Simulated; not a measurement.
# TaN: H on a N site

What does H on a N site do to the electrons of TaN? The defect is relaxed in a supercell and its densities are compared with the perfect crystal's.

Computed with an electronic-structure code (DFT PBE, scalar-relativistic, plane waves, PAW, unless a step's input says otherwise).

## 1. The structure to begin with

The structure is cubic, space group Fm-3m (No. 225). Conventional cell: a = 4.358 Å, b = 4.358 Å, c = 4.358 Å, α = 90.00°, β = 90.00°, γ = 90.00°. Around Ta (site symmetry m-3m) lie 6 N at 2.18 Å. N (site symmetry m-3m) has 6 Ta at 2.18 Å as nearest neighbours.

Coordinates:

```cif
data_structure
_symmetry_space_group_name_H-M 'P 1'
_symmetry_Int_Tables_number 1
_cell_length_a 9.2447
_cell_length_b 9.2447
_cell_length_c 9.2447
_cell_angle_alpha 60.000
_cell_angle_beta 60.000
_cell_angle_gamma 60.000
_cell_volume 558.68
loop_
_atom_site_label
_atom_site_type_symbol
_atom_site_fract_x
_atom_site_fract_y
_atom_site_fract_z
_atom_site_occupancy
Ta1 Ta 0.16667 0.16667 0.16667 1
Ta2 Ta 0.16667 0.16667 0.50000 1
Ta3 Ta 0.16667 0.16667 0.83333 1
Ta4 Ta 0.16667 0.50000 0.16667 1
Ta5 Ta 0.16667 0.50000 0.50000 1
Ta6 Ta 0.16667 0.50000 0.83333 1
Ta7 Ta 0.16667 0.83333 0.16667 1
Ta8 Ta 0.16667 0.83333 0.50000 1
Ta9 Ta 0.16667 0.83333 0.83333 1
Ta10 Ta 0.50000 0.16667 0.16667 1
Ta11 Ta 0.50000 0.16667 0.50000 1
Ta12 Ta 0.50000 0.16667 0.83333 1
Ta13 Ta 0.50000 0.50000 0.16667 1
Ta14 Ta 0.50000 0.50000 0.50000 1
Ta15 Ta 0.50000 0.50000 0.83333 1
Ta16 Ta 0.50000 0.83333 0.16667 1
Ta17 Ta 0.50000 0.83333 0.50000 1
Ta18 Ta 0.50000 0.83333 0.83333 1
Ta19 Ta 0.83333 0.16667 0.16667 1
Ta20 Ta 0.83333 0.16667 0.50000 1
Ta21 Ta 0.83333 0.16667 0.83333 1
Ta22 Ta 0.83333 0.50000 0.16667 1
Ta23 Ta 0.83333 0.50000 0.50000 1
Ta24 Ta 0.83333 0.50000 0.83333 1
Ta25 Ta 0.83333 0.83333 0.16667 1
Ta26 Ta 0.83333 0.83333 0.50000 1
Ta27 Ta 0.83333 0.83333 0.83333 1
N1 N 0.00000 0.00000 0.00000 1
N2 N 0.00000 0.00000 0.33333 1
N3 N 0.00000 0.00000 0.66667 1
N4 N 0.00000 0.33333 0.00000 1
N5 N 0.00000 0.33333 0.33333 1
N6 N 0.00000 0.33333 0.66667 1
N7 N 0.00000 0.66667 0.00000 1
N8 N 0.00000 0.66667 0.33333 1
N9 N 0.00000 0.66667 0.66667 1
N10 N 0.33333 0.00000 0.00000 1
N11 N 0.33333 0.00000 0.33333 1
N12 N 0.33333 0.00000 0.66667 1
N13 N 0.33333 0.33333 0.00000 1
N14 N 0.33333 0.33333 0.33333 1
N15 N 0.33333 0.33333 0.66667 1
N16 N 0.33333 0.66667 0.00000 1
N17 N 0.33333 0.66667 0.33333 1
N18 N 0.33333 0.66667 0.66667 1
N19 N 0.66667 0.00000 0.00000 1
N20 N 0.66667 0.00000 0.33333 1
N21 N 0.66667 0.00000 0.66667 1
N22 N 0.66667 0.33333 0.00000 1
N23 N 0.66667 0.33333 0.33333 1
N24 N 0.66667 0.33333 0.66667 1
N25 N 0.66667 0.66667 0.00000 1
N26 N 0.66667 0.66667 0.33333 1
N27 N 0.66667 0.66667 0.66667 1
```

The runs take a perfect supercell of 54 atoms; the defect goes to fractional position (0.000, 0.000, 0.000).

## 2. The perfect supercell

input.yaml reads:

```yaml
crystal:
  lattice:
    - [0.0, 6.537, 6.537]
    - [6.537, 0.0, 6.537]
    - [6.537, 6.537, 0.0]
  atoms:
    - { symbol: Ta, position: [0.166667, 0.166667, 0.166667] }
    - { symbol: Ta, position: [0.166667, 0.166667, 0.5] }
    - { symbol: Ta, position: [0.166667, 0.166667, 0.833333] }
    - { symbol: Ta, position: [0.166667, 0.5, 0.166667] }
    - { symbol: Ta, position: [0.166667, 0.5, 0.5] }
    - { symbol: Ta, position: [0.166667, 0.5, 0.833333] }
    - { symbol: Ta, position: [0.166667, 0.833333, 0.166667] }
    - { symbol: Ta, position: [0.166667, 0.833333, 0.5] }
    - { symbol: Ta, position: [0.166667, 0.833333, 0.833333] }
    - { symbol: Ta, position: [0.5, 0.166667, 0.166667] }
    - { symbol: Ta, position: [0.5, 0.166667, 0.5] }
    - { symbol: Ta, position: [0.5, 0.166667, 0.833333] }
    - { symbol: Ta, position: [0.5, 0.5, 0.166667] }
    - { symbol: Ta, position: [0.5, 0.5, 0.5] }
    - { symbol: Ta, position: [0.5, 0.5, 0.833333] }
    - { symbol: Ta, position: [0.5, 0.833333, 0.166667] }
    - { symbol: Ta, position: [0.5, 0.833333, 0.5] }
    - { symbol: Ta, position: [0.5, 0.833333, 0.833333] }
    - { symbol: Ta, position: [0.833333, 0.166667, 0.166667] }
    - { symbol: Ta, position: [0.833333, 0.166667, 0.5] }
    - { symbol: Ta, position: [0.833333, 0.166667, 0.833333] }
    - { symbol: Ta, position: [0.833333, 0.5, 0.166667] }
    - { symbol: Ta, position: [0.833333, 0.5, 0.5] }
    - { symbol: Ta, position: [0.833333, 0.5, 0.833333] }
    - { symbol: Ta, position: [0.833333, 0.833333, 0.166667] }
    - { symbol: Ta, position: [0.833333, 0.833333, 0.5] }
    - { symbol: Ta, position: [0.833333, 0.833333, 0.833333] }
    - { symbol: "N", position: [0.0, 0.0, 0.0] }
    - { symbol: "N", position: [0.0, 0.0, 0.333333] }
    - { symbol: "N", position: [0.0, 0.0, 0.666667] }
    - { symbol: "N", position: [0.0, 0.333333, 0.0] }
    - { symbol: "N", position: [0.0, 0.333333, 0.333333] }
    - { symbol: "N", position: [0.0, 0.333333, 0.666667] }
    - { symbol: "N", position: [0.0, 0.666667, 0.0] }
    - { symbol: "N", position: [0.0, 0.666667, 0.333333] }
    - { symbol: "N", position: [0.0, 0.666667, 0.666667] }
    - { symbol: "N", position: [0.333333, 0.0, 0.0] }
    - { symbol: "N", position: [0.333333, 0.0, 0.333333] }
    - { symbol: "N", position: [0.333333, 0.0, 0.666667] }
    - { symbol: "N", position: [0.333333, 0.333333, 0.0] }
    - { symbol: "N", position: [0.333333, 0.333333, 0.333333] }
    - { symbol: "N", position: [0.333333, 0.333333, 0.666667] }
    - { symbol: "N", position: [0.333333, 0.666667, 0.0] }
    - { symbol: "N", position: [0.333333, 0.666667, 0.333333] }
    - { symbol: "N", position: [0.333333, 0.666667, 0.666667] }
    - { symbol: "N", position: [0.666667, 0.0, 0.0] }
    - { symbol: "N", position: [0.666667, 0.0, 0.333333] }
    - { symbol: "N", position: [0.666667, 0.0, 0.666667] }
    - { symbol: "N", position: [0.666667, 0.333333, 0.0] }
    - { symbol: "N", position: [0.666667, 0.333333, 0.333333] }
    - { symbol: "N", position: [0.666667, 0.333333, 0.666667] }
    - { symbol: "N", position: [0.666667, 0.666667, 0.0] }
    - { symbol: "N", position: [0.666667, 0.666667, 0.333333] }
    - { symbol: "N", position: [0.666667, 0.666667, 0.666667] }
basis:
  ecutwfc: 420
  fft_grid_basis: typed
kpoints:
  mp_grid: { grid: [2, 2, 2] }
hamiltonian:
  xc: pbe
  pseudopotentials: { kind: paw }
scf:
  occupations: { method: gaussian, width: 0.05 }
output:
  forces: true
  stress: false
  eigenvalues: true
  bader: false
  write_density: true
  volumetric_format: npy
```

On the command line:

```
dft run input.yaml --threads 8 --pin off --max-ram 16384MiB --backend cpu --events-out ev --progress --plain --runs-dir out
```

Output, cut to the lines that bear on the results:

```text
Warning: the atoms were moved onto the symmetric positions of the space group found under crystal.symmetry.tolerance 1.0e-5 (fractional; no operation is sought that the atoms, as they stand in a round, miss by more than twice it, and no atom is moved by as much as it), and the run uses [...]
Warning: RAYON_NUM_THREADS=8 ignored (pool sized by the plan → 8); use --threads N
[...]
Pseudopotentials: kind: paw
Pseudopotential: Ta, paw, valence charge 13, recommended cutoff 420 eV (normal), Ta.paw
Pseudopotential: N, paw, valence charge 5, recommended cutoff 420 eV (normal), N.paw
Functional definition: PBE
[...]
Crystal: 54 atoms, lattice volume = 558.683 Å³
Basis set: ecut = 420 eV, 10969 PW (Γ), exchange–correlation on 128×128×128 points (8 copies of the dense FFT grid, shifted against one another)
[...]
SCF iter   6: F=-278581.066665 eV  HF=-278581.066665 eV  |F-HF|=3.10e-8  |Δ(HF+E_count)|=   8.95e-8  Δρ=3.35e-6  dr2=3.96e-8  ethr=2.06e-11  ⟨swp⟩=9.3  Hψ=3153  notcnv=0
[...]
SCF converged after 6 iterations
Free energy (F): -278581.066665 eV
[...]
E sigma→0 (E₀):  -278581.036854 eV
Entropy (-TS):   -0.059623 eV (-1.104 meV/atom)
Fermi energy:    22.418574 eV
[...]
--- Forces (eV/Å), atoms counted from 1 ---
  atom   1  Ta     0.00000000    -0.00000000    -0.00000000
  atom   2  Ta     0.00000000    -0.00000000     0.00000000
  atom   3  Ta     0.00000000    -0.00000000     0.00000000
  atom   4  Ta    -0.00000000    -0.00000000     0.00000000
  atom   5  Ta    -0.00000000    -0.00000000     0.00000000
  atom   6  Ta     0.00000000    -0.00000000     0.00000000
  atom   7  Ta     0.00000000    -0.00000000    -0.00000000
  atom   8  Ta     0.00000000    -0.00000000    -0.00000000
[...]
--- Band table (eV) ---
[...]
```

Wall time 6.9 s (8 threads of AMD EPYC 7R43 (Zen 3), shared host); peak memory 2.5 GiB.

## 3. Relaxing the defect cell


input.yaml reads:

```yaml
crystal:
  lattice:
    - [0.0, 6.537, 6.537]
    - [6.537, 0.0, 6.537]
    - [6.537, 6.537, 0.0]
  atoms:
    - { symbol: Ta, position: [0.166667, 0.166667, 0.166667] }
    - { symbol: Ta, position: [0.166667, 0.166667, 0.5] }
    - { symbol: Ta, position: [0.1692542557, 0.1682948441, 0.8344514877], spin: 0.5 }
    - { symbol: Ta, position: [0.166667, 0.5, 0.166667] }
    - { symbol: Ta, position: [0.166667, 0.5, 0.5] }
    - { symbol: Ta, position: [0.166667, 0.5, 0.833333] }
    - { symbol: Ta, position: [0.172138176, 0.8357487905, 0.1615719463], spin: 0.5 }
    - { symbol: Ta, position: [0.166667, 0.833333, 0.5] }
    - { symbol: Ta, position: [0.1666004163, 0.8253109479, 0.8386511366], spin: 0.5 }
    - { symbol: Ta, position: [0.5, 0.166667, 0.166667] }
    - { symbol: Ta, position: [0.5, 0.166667, 0.5] }
    - { symbol: Ta, position: [0.5, 0.166667, 0.833333] }
    - { symbol: Ta, position: [0.5, 0.5, 0.166667] }
    - { symbol: Ta, position: [0.5, 0.5, 0.5] }
    - { symbol: Ta, position: [0.5, 0.5, 0.833333] }
    - { symbol: Ta, position: [0.5, 0.833333, 0.166667] }
    - { symbol: Ta, position: [0.5, 0.833333, 0.5] }
    - { symbol: Ta, position: [0.5, 0.833333, 0.833333] }
    - { symbol: Ta, position: [0.8307750158, 0.1655749004, 0.1692419619], spin: 0.5 }
    - { symbol: Ta, position: [0.833333, 0.166667, 0.5] }
    - { symbol: Ta, position: [0.8324389238, 0.1622899, 0.833477222], spin: 0.5 }
    - { symbol: Ta, position: [0.833333, 0.5, 0.166667] }
    - { symbol: Ta, position: [0.833333, 0.5, 0.5] }
    - { symbol: Ta, position: [0.833333, 0.5, 0.833333] }
    - { symbol: Ta, position: [0.8279512081, 0.8326941663, 0.170638209], spin: 0.5 }
    - { symbol: Ta, position: [0.833333, 0.833333, 0.5] }
    - { symbol: Ta, position: [0.833333, 0.833333, 0.833333] }
    - { symbol: H, position: [0.0017841239, 0.004999875, -0.0027472499], spin: 0.5 }
    - { symbol: "N", position: [0.0021519147, -0.0006469343, 0.330133423] }
    - { symbol: "N", position: [-0.0020783804, 0.0024612408, 0.6687930762] }
    - { symbol: "N", position: [-0.00127875, 0.3339106038, -0.0060376169] }
    - { symbol: "N", position: [0.0, 0.333333, 0.333333] }
    - { symbol: "N", position: [-0.0054764167, 0.3288130628, 0.6738303796] }
    - { symbol: "N", position: [0.0018145981, 0.6608712841, -0.0004312217] }
    - { symbol: "N", position: [0.0007847078, 0.6694700843, 0.3322487776] }
    - { symbol: "N", position: [0.0, 0.666667, 0.666667] }
    - { symbol: "N", position: [0.3323933846, 0.0007831865, -0.0025198448] }
    - { symbol: "N", position: [0.333333, 0.0, 0.333333] }
    - { symbol: "N", position: [0.331851866, -0.0012735393, 0.6674641337] }
    - { symbol: "N", position: [0.333333, 0.333333, 0.0] }
    - { symbol: "N", position: [0.333333, 0.333333, 0.333333] }
    - { symbol: "N", position: [0.333333, 0.333333, 0.666667] }
    - { symbol: "N", position: [0.3319772683, 0.6638972037, -0.0013934052] }
    - { symbol: "N", position: [0.333333, 0.666667, 0.333333] }
    - { symbol: "N", position: [0.333333, 0.666667, 0.666667] }
    - { symbol: "N", position: [0.6686804144, 0.001318614, -0.0013520567] }
    - { symbol: "N", position: [0.6674333281, 0.0044392344, 0.3359102134] }
    - { symbol: "N", position: [0.666667, 0.0, 0.666667] }
    - { symbol: "N", position: [0.6652619354, 0.337638679, -0.004880665] }
    - { symbol: "N", position: [0.666667, 0.333333, 0.333333] }
    - { symbol: "N", position: [0.666667, 0.333333, 0.666667] }
    - { symbol: "N", position: [0.666667, 0.666667, 0.0] }
    - { symbol: "N", position: [0.666667, 0.666667, 0.333333] }
    - { symbol: "N", position: [0.666667, 0.666667, 0.666667] }
magnetization:
  spin_polarized: true
basis:
  ecutwfc: 420
  fft_grid_basis: typed
kpoints:
  mp_grid: { grid: [2, 2, 2] }
hamiltonian:
  xc: pbe
  pseudopotentials: { kind: paw }
scf:
  occupations: { method: gaussian, width: 0.05 }
output:
  forces: true
  stress: false
  eigenvalues: false
  bader: false
  write_density: false
  volumetric_format: npy
  populations: true
relax:
  adjacent_minimum: "off"
  max_steps: 30
  f_tol: 0.05
```

On the command line:

```
dft run input.yaml --threads 8 --pin off --max-ram 16384MiB --backend cpu --events-out ev --progress --plain --runs-dir out
```

Output:

```text
settings of this run that can trade accuracy for cost: output.eigenvalues: false. Do not mix this run's numbers with those of runs without the same settings; the input reference describes each key
Warning: RAYON_NUM_THREADS=8 ignored (pool sized by the plan → 8); use --threads N
Engine: dft, x86_64-unknown-linux-gnu
[... 2 set-up lines as earlier in the session ...]
Pseudopotential: H, paw, valence charge 1, recommended cutoff 420 eV (normal), H.paw
[... 2 set-up lines as earlier in the session ...]
  parameter kappa = 0.804
  parameter beta = 0.06672455060314922
  exchange = pbe_x(kappa = kappa, mu = beta*pi^2/3)
  correlation = pbe_c(beta = beta)
Crystal: 54 atoms, lattice volume = 558.683 Å³
Basis set: ecut = 420 eV, 10969 PW (Γ), exchange–correlation on 128×128×128 points (8 copies of the dense FFT grid, shifted against one another)
Bands: 297, of which v1, the nominal top of the filled ones, is band 241 counted from 1 (240 counted from 0)
Symmetry: 1 space group operations
Space group: P1 (ITA 1), of the structure as read, at distance tolerance 8.2e-5 Å
Magnetic group: BNS 1.1 (UNI 1), of the structure as read, at distance tolerance 8.2e-5 Å
k-points: 8
Non-local potential: Ta, projectors of the file, l = 0: 3, l = 1: 2, l = 2: 2, l = 3: 1
Non-local potential: H, projectors of the file, l = 0: 2, l = 1: 1
Non-local potential: N, projectors of the file, l = 0: 2, l = 1: 2, l = 2: 1
PAW form: soft (Blöchl's): semilocal exchange-correlation on the pseudo side does not see the compensation charge
PAW one-centre angular grid: Ta, 590 points (default); XC on 64 Gauss nodes
PAW one-centre angular grid: H, 110 points (default); XC on 64 Gauss nodes
PAW one-centre angular grid: N, 110 points (default); XC on 64 Gauss nodes
Initial density: superposition of atomic densities (chi_scale 0.1, normalization cell, long waves kept (reshape's long-wave potential 0.16 eV rms))
Starting moments: Σ|m| = 3.5 μB on 7 of 54 sites
Initial wavefunctions: pseudopotential atomic-orbital guess
Functional: x = pbe(κ = 0.804, μ = 0.2195149727645171), c = pbe(β = 0.06672455060314922)
SCF iter   1: F=—  HF=-278216.159844 eV  |F-HF|=—  |Δ(HF+E_count)|=         —  Δρ=3.05e-2 (↑2.89e-2 ↓3.05e-2)  dr2=3.13e1  dr2_m=1.83e-1  M=1.305 μB ∫|m|=1.572 μB  β_m=0.30  ethr=3.10e-3  ⟨swp⟩=6.0  Hψ=18030  notcnv=0  defer=114
Mixer restart at iter 1: flushing history
preconditioner: auto → Kerker (q_TF=auto, 2.662 Å⁻¹)  [metal: Δε(μ)=0.009 eV  Ē_g=10.275 eV  σ=0.050 eV  W_gap=0.10  n_scr=168 (ndim 8)  ℏωp=25.6 eV  f_vac=0.000  D(μ)=26.72/eV (n_scr^D=258)]
spin=Collinear: Kerker preconditioning applied to the charge; magnetization (m = ρ↑ − ρ↓) channel mixes plain (no charge-response kernel on spin).
SCF iter   2: F=—  HF=-278213.334156 eV  |F-HF|=—  |Δ(HF+E_count)|=    2.83e0  Δρ=2.01e-2 (↑1.82e-2 ↓2.01e-2)  dr2=1.43e1  dr2_m=1.13e-1  M=1.101 μB ∫|m|=1.354 μB  β_m=0.52  ethr=3.10e-3  ⟨swp⟩=2.0  Hψ=6999  notcnv=0  defer=645
SCF iter   3: F=—  HF=-278212.733726 eV  |F-HF|=—  |Δ(HF+E_count)|=   6.00e-1  Δρ=7.58e-3 (↑6.47e-3 ↓7.58e-3)  dr2=2.62e0  dr2_m=1.74e-2  M=0.630 μB ∫|m|=0.804 μB  β_m=0.71  ethr=2.96e-3  ⟨swp⟩=2.4  Hψ=6483  notcnv=0  defer=748
SCF iter   4: F=—  HF=-278212.416908 eV  |F-HF|=—  |Δ(HF+E_count)|=   3.17e-1  Δρ=1.59e-3 (↑1.59e-3 ↓1.42e-3)  dr2=5.87e-2  dr2_m=8.35e-4  M=0.225 μB ∫|m|=0.294 μB  β_m=0.86  ethr=5.44e-4  ⟨swp⟩=2.9  Hψ=7005  notcnv=0  defer=721
SCF iter   5: F=—  HF=-278212.513290 eV  |F-HF|=—  |Δ(HF+E_count)|=         —  Δρ=8.13e-4 (↑8.13e-4 ↓4.88e-4)  dr2=1.82e-2  dr2_m=3.79e-4  M=0.097 μB ∫|m|=0.124 μB  β_m=0.86  ethr=1.22e-5  ⟨swp⟩=2.1  Hψ=7112  notcnv=0  defer=716
Mixer restart at iter 5: flushing history
SCF iter   6: F=—  HF=-278212.512671 eV  |F-HF|=—  |Δ(HF+E_count)|=   6.19e-4  Δρ=2.88e-4 (↑2.88e-4 ↓2.24e-4)  dr2=2.29e-3  dr2_m=7.73e-5  M=0.054 μB ∫|m|=0.066 μB  β_m=0.93  ethr=3.78e-6  ⟨swp⟩=2.0  Hψ=6381  notcnv=0  defer=716
[... 127 lines left out ...]
    - { symbol: H, position: [-0.00031338607093661766, 0.00017668232039180304, -0.00015589639484873724] }
    - { symbol: N, position: [0.007471504045762418, 0.007969673591372746, 0.3249107645393283] }
    - { symbol: N, position: [0.008304816466434899, 0.007601756014842047, 0.6591443477875382] }
    - { symbol: N, position: [-0.011263612628758968, 0.342872240897862, -0.005501315866023371] }
    - { symbol: N, position: [0.009107192235221023, 0.30277270389762656, 0.34381590735030515] }
    - { symbol: N, position: [-0.011679476338094574, 0.34295716202535437, 0.6738492710163959] }
    - { symbol: N, position: [-0.005528129598739884, 0.6739409835758816, -0.011652714611463832] }
    - { symbol: N, position: [-0.005096923010097343, 0.6738257514169839, 0.3425958161185764] }
    - { symbol: N, position: [0.01130819693713131, 0.6385193639188766, 0.6751193530915338] }
    - { symbol: N, position: [0.34277096477672, -0.011556436095068429, -0.0051320349534183796] }
    - { symbol: N, position: [0.3025251408925216, 0.009272421228690209, 0.34398762909329916] }
    - { symbol: N, position: [0.3426344817178125, -0.011743476481202914, 0.6736393565143689] }
    - { symbol: N, position: [0.3438680718135427, 0.34353556203994245, 0.009590345279132273] }
    - { symbol: N, position: [0.3436690657757891, 0.34390112848756654, 0.3026099913639797] }
    - { symbol: N, position: [0.3282491957368705, 0.32820136706373415, 0.6716683684757985] }
    - { symbol: N, position: [0.32499493614598124, 0.6591485999335605, 0.008160348305472132] }
    - { symbol: N, position: [0.3280419313567633, 0.6721489390738502, 0.32754838693763655] }
    - { symbol: N, position: [0.3282198744708068, 0.6724249125971044, 0.6715254739406677] }
    - { symbol: N, position: [0.673787470004841, -0.005056137703697783, -0.011874886279452934] }
    - { symbol: N, position: [0.6740627788246683, -0.004990975891694893, 0.3429214325293462] }
    - { symbol: N, position: [0.6386892195666934, 0.011543825539002905, 0.6745248418476749] }
    - { symbol: N, position: [0.6589012479804333, 0.3247163085815872, 0.007800533750716432] }
    - { symbol: N, position: [0.6721205581626167, 0.3272840654707907, 0.328728033988026] }
    - { symbol: N, position: [0.6718943988793966, 0.32832214737741566, 0.6715679832779986] }
    - { symbol: N, position: [0.6744815548109087, 0.6750285682494164, 0.01140344380938485] }
    - { symbol: N, position: [0.6715177020376261, 0.6710368195448951, 0.3286348251696666] }
    - { symbol: N, position: [0.6745781582784861, 0.6745003310303771, 0.6389613257631899] }
--- Löwdin populations: 54 sites ---
  site symbol       q [e]    m [muB]
     0     Ta     12.2357    -0.0000
     1     Ta     12.2367     0.0000
     2     Ta     12.3393     0.0000
     3     Ta     12.2375     0.0000
     4     Ta     12.2006    -0.0000
     5     Ta     12.2012    -0.0000
     6     Ta     12.3022     0.0000
     7     Ta     12.1793    -0.0000
     8     Ta     12.3029     0.0000
     9     Ta     12.2387    -0.0000
    10     Ta     12.1996     0.0000
    11     Ta     12.1995    -0.0000
    12     Ta     12.1796     0.0000
    13     Ta     12.3487    -0.0000
    14     Ta     12.1770     0.0000
    15     Ta     12.1993     0.0000
    16     Ta     12.1984    -0.0000
    17     Ta     12.2406     0.0000
    18     Ta     12.3033    -0.0000
    19     Ta     12.1762    -0.0000
    20     Ta     12.3037    -0.0000
    21     Ta     12.1987     0.0000
    22     Ta     12.1979    -0.0000
    23     Ta     12.2428    -0.0000
    24     Ta     12.3403     0.0000
    25     Ta     12.2415    -0.0000
    26     Ta     12.2430     0.0000
    27      H      1.0285    -0.0000
    28      N      5.7105    -0.0000
    29      N      5.7095    -0.0000
    30      N      5.7141     0.0000
    31      N      5.6843     0.0000
    32      N      5.7142     0.0000
    33      N      5.7140     0.0000
    34      N      5.7138    -0.0000
    35      N      5.7089    -0.0000
    36      N      5.7144     0.0000
    37      N      5.6844     0.0000
    38      N      5.7141     0.0000
    39      N      5.6838    -0.0000
    40      N      5.6836     0.0000
    41      N      5.6849    -0.0000
    42      N      5.7110    -0.0000
    43      N      5.7386     0.0000
    44      N      5.7394    -0.0000
    45      N      5.7136     0.0000
    46      N      5.7135     0.0000
    47      N      5.7093     0.0000
    48      N      5.7096     0.0000
    49      N      5.7397    -0.0000
    50      N      5.7406    -0.0000
    51      N      5.7095    -0.0000
    52      N      5.6865    -0.0000
    53      N      5.7102     0.0000
  spilling = 0.004256 (of n_electrons = 482.000000)
settings of this run that can trade accuracy for cost: output.eigenvalues: false. Do not mix this run's numbers with those of runs without the same settings; the input reference describes each key
```

Run time: 15 min. Hardware: 8 threads of AMD EPYC 7R43 (Zen 3), shared host; peak memory 6.3 GiB.

```
step  energy from step 1 (eV)  largest force component (eV/Å)
   1                    0.000                           1.557
   2                   -1.051                           0.866
   3                   -0.528                           5.000
   4                   -2.041                           0.647
   5                   -2.758                           1.010
   6                   -2.874                           1.000
   7                   -2.761                           0.911
   8                   -3.134                           0.509
   9                   -3.397                           0.298
  10                   -3.233                           1.108
  11                   -3.520                           0.167
  12                   -3.561                           0.087
  13                   -3.565                           0.026
```

[end of part 1 of 3]
